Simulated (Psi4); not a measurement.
# CSeO (carbonyl selenide) at M06-L/def2-TZVP

What is the vertical singlet–triplet gap of CSeO (carbonyl selenide) at M06-L/def2-TZVP? 

The results are computed with Psi4 1.11.

**The experiment to reproduce.**

From NIST CCCBDB, for the gas: dipole moment 0.75 D.

How close the calculation comes is told below.

### Step 1. The molecule

CSeO: 3 atoms, total charge 0, spin state singlet. SMILES: `O=C=[Se]`. The shape is that of a PBE0-D4/def2-TZVP optimisation.

Bond lengths: O1–C2 1.149 Å, C2–Se3 1.707 Å. Angles: O1–C2–Se3 180.0°.

### Step 2. The energy at M06-L/def2-TZVP

run.py

```python
import numpy as np
from ase.calculators.psi4 import Psi4
from ase import Atoms

mol = Atoms(['O', 'C', 'Se'], positions=[
    [-0.819960, 0.994920, -0.346520],
    [-0.114120, 0.138480, -0.048230],
    [0.934090, -1.133390, 0.394750],
])
calc = Psi4(atoms=mol, method='m06-l', basis='def2-TZVP', memory='2200MB', num_threads=1, charge=0, multiplicity=1, label='cose', reference='rks')
calc.psi4.set_options({'puream': True, 'e_convergence': 1e-09, 'd_convergence': 1e-08, 'scf_type': 'pk', 'dft_radial_points': 99, 'dft_spherical_points': 590})
mol.calc = calc

print(f'energy: {mol.get_potential_energy():.6f} eV')
```

Command:

```console
python run.py
```

cose.dat:

```text
[...]
  Running in c1 symmetry.
[...]
  Nuclear repulsion =  135.757233553286966
[...]
  Multiplicity = 1
[...]
  Nalpha       = 24
  Nbeta        = 24
[...]
    Number of basis functions: 110
[...]
   @RKS iter   1: -2514.09452002103171   -1.87643e+00   1.98149e-02 DIIS/ADIIS
[...]
   @RKS iter  12: -2514.85652721462611   -1.68257e-11   7.92142e-09 DIIS
[...]
    Orbital Energies [Eh]
    ---------------------
    Doubly Occupied:
       1A   -453.193976     2A    -57.972143     3A    -51.918384
       4A    -51.915802     5A    -51.915802     6A    -19.047634
       7A    -10.193310     8A     -7.838449     9A     -5.730866
      10A     -5.721326    11A     -5.721326    12A     -2.043288
      13A     -2.039468    14A     -2.039468    15A     -2.032321
      16A     -2.032321    17A     -1.109625    18A     -0.732235
      19A     -0.512967    20A     -0.438417    21A     -0.438417
      22A     -0.420632    23A     -0.255588    24A     -0.255588
[...]
  @RKS Final Energy: -2514.85652721462611
   => Energetics <=
    Nuclear Repulsion Energy =            135.7572335532869658
    One-Electron Energy =               -3768.0546384890126319
    Two-Electron Energy =                1218.5492030265120320
    DFT Exchange-Correlation Energy =    -101.1083253054119950
    Empirical Dispersion Energy =           0.0000000000000000
    VV10 Nonlocal Energy =                  0.0000000000000000
    Total Energy =                      -2514.8565272146261123
[...]
 Multipole Moments:
 ------------------------------------------------------------------------------------
     Multipole            Electronic (a.u.)      Nuclear  (a.u.)        Total (a.u.)
 ------------------------------------------------------------------------------------
 L = 1.  Multiply by 2.5417464519 to convert [e a0] to [Debye]
 Dipole X            :          4.4363184           -4.2464129            0.1899055
 Dipole Y            :         -5.3828967            5.1524716           -0.2304251
 Dipole Z            :          1.8748112           -1.7945563            0.0802549
 Magnitude           :                                                    0.3091936
[...]
```

The script printed:

```text
energy: -68432.731758 eV
```

It took 14 s on 1 thread of Intel Xeon 6975P-C (Granite Rapids), shared host; peak memory 0.91 GiB.

### Step 3. The triplet: energy and forces at UM06-L/def2-TZVP

cose.json

```json
{
  "schema_name": "qcschema_input",
  "schema_version": 1,
  "molecule": {
    "schema_name": "qcschema_molecule",
    "schema_version": 2,
    "symbols": ["O", "C", "Se"],
    "geometry": [-1.54949983, 1.88012632, -0.6548279, -0.21565555, 0.26168927, -0.09114149, 1.76517428, -2.14179669, 0.74596939],
    "molecular_charge": 0,
    "molecular_multiplicity": 3,
    "fix_symmetry": "c1",
    "fix_com": true,
    "fix_orientation": true
  },
  "driver": "gradient",
  "model": {
    "method": "m06-l",
    "basis": "def2-TZVP"
  },
  "keywords": {
    "reference": "uks",
    "puream": true,
    "e_convergence": 1e-09,
    "d_convergence": 1e-08,
    "scf_type": "pk",
    "dft_radial_points": 99,
    "dft_spherical_points": 590,
    "maxiter": 100
  }
}
```

Command:

```console
psi4 --qcschema cose.json -n 1 --memory 2200MB
```

stdout:

```text
[...]
  Running in c1 symmetry.
[...]
  Nuclear repulsion =  135.757233535080303
[...]
  Multiplicity = 3
[...]
  Nalpha       = 25
  Nbeta        = 23
[...]
    Number of basis functions: 110
[...]
   @UKS iter   1: -2513.92596965477060   -1.70787e+00   1.94522e-02 DIIS/ADIIS
[...]
   @UKS iter  15: -2514.68832646475585   -6.36646e-12   6.72987e-09 DIIS
[...]
   @S^2 Observed:                2.008437481E+00
[...]
    Orbital Energies [Eh]
    ---------------------
    Alpha Occupied:
       1A   -453.233860     2A    -58.010005     3A    -51.957412
       4A    -51.955427     5A    -51.952786     6A    -19.015967
       7A    -10.118727     8A     -7.877112     9A     -5.768005
      10A     -5.765906    11A     -5.755881    12A     -2.082479
      13A     -2.081717    14A     -2.074115    15A     -2.072202
      16A     -2.070569    17A     -1.083996    18A     -0.761412
      19A     -0.507015    20A     -0.434093    21A     -0.430388
      22A     -0.413876    23A     -0.308384    24A     -0.274709
      25A     -0.079698
    Alpha Virtual:
[...]
  @UKS Final Energy: -2514.68832646475585
   => Energetics <=
    Nuclear Repulsion Energy =            135.7572335350803030
    One-Electron Energy =               -3767.2205074648481968
    Two-Electron Energy =                1217.9382415952311476
    DFT Exchange-Correlation Energy =    -101.1632941302184463
    Empirical Dispersion Energy =           0.0000000000000000
    VV10 Nonlocal Energy =                  0.0000000000000000
    Total Energy =                      -2514.6883264647558462
[...]
 Multipole Moments:
 ------------------------------------------------------------------------------------
     Multipole            Electronic (a.u.)      Nuclear  (a.u.)        Total (a.u.)
 ------------------------------------------------------------------------------------
 L = 1.  Multiply by 2.5417464519 to convert [e a0] to [Debye]
 Dipole X            :        -45.8480937           46.3259936            0.4778999
 Dipole Y            :         55.6300718          -56.2099413           -0.5798695
 Dipole Z            :        -19.3755241           19.5774871            0.2019630
 Magnitude           :                                                    0.7780912
[...]
  -Total Gradient:
     Atom            X                  Y                   Z
    ------   -----------------  -----------------  -----------------
       1        0.068311745141    -0.082885686926     0.028868321713
       2       -0.034340007882     0.041664444254    -0.014511373260
       3       -0.033994706836     0.041249111350    -0.014366654955
[...]
```

The result, in JSON:

```text
{
 "driver": "gradient",
 "model": {
  "method": "m06-l",
  "basis": "def2-TZVP"
 },
 "success": true,
 "return_result": [0.06831174514074467, -0.08288568692617754, 0.02886832171321796, -0.034340007881824675, 0.041664444253856014, -0.01451137325951525, -0.03399470683556988, 0.041249111350473155, -0.014366654955222755],
 "properties": {
  "calcinfo_nbasis": 110,
  "calcinfo_nmo": 110,
  "calcinfo_nalpha": 25,
  "calcinfo_nbeta": 23,
  "calcinfo_natom": 3,
  "nuclear_repulsion_energy": 135.7572335350803,
  "return_energy": -2514.688326464756,
  "return_gradient": [0.06831174514074467, -0.08288568692617754, 0.02886832171321796, -0.034340007881824675, 0.041664444253856014, -0.01451137325951525, -0.03399470683556988, 0.041249111350473155, -0.014366654955222755],
  "scf_one_electron_energy": -3767.220507464848,
  "scf_two_electron_energy": 1217.9382415952311,
  "scf_xc_energy": -101.16329413021845,
  "scf_dipole_moment": [0.47789987431600167, -0.5798694790832783, 0.20196298531837797],
  "scf_total_energy": -2514.688326464756,
  "scf_total_gradient": [0.06831174514074467, -0.08288568692617754, 0.02886832171321796, -0.034340007881824675, 0.041664444253856014, -0.01451137325951525, -0.03399470683556988, 0.041249111350473155, -0.014366654955222755],
  "scf_iterations": 15
 }
}
```

Run time: 32 s. Hardware: 1 thread of Intel Xeon 6975P-C (Granite Rapids), shared host; peak memory 0.88 GiB.

### Step 4. Outcome

Level: M06-L/def2-TZVP.

| quantity | value |
| --- | --- |
| singlet: total energy | -2514.85653 Eh |
| singlet: dipole moment | 0.79 D |
| singlet: HOMO energy | -6.95 eV |
| singlet: LUMO energy | -1.58 eV |
| singlet: HOMO–LUMO gap | 5.38 eV |
| triplet: total energy | -2514.68833 Eh |
| triplet: dipole moment | 1.98 D |
| triplet: HOMO energy (highest over α and β) | -2.17 eV |
| triplet: ⟨S²⟩ | 2.008 |
| triplet: largest force on an atom | 5.719 eV/Å |
| vertical energy of the triplet above the singlet | 4.577 eV |

In words: At this shape the triplet lies 4.58 eV (442 kJ/mol) above the singlet. At M06-L/def2-TZVP: Experiment gives 0.75 D for the dipole moment (NIST CCCBDB), so the computed value is 0.04 D (5 %) too high.
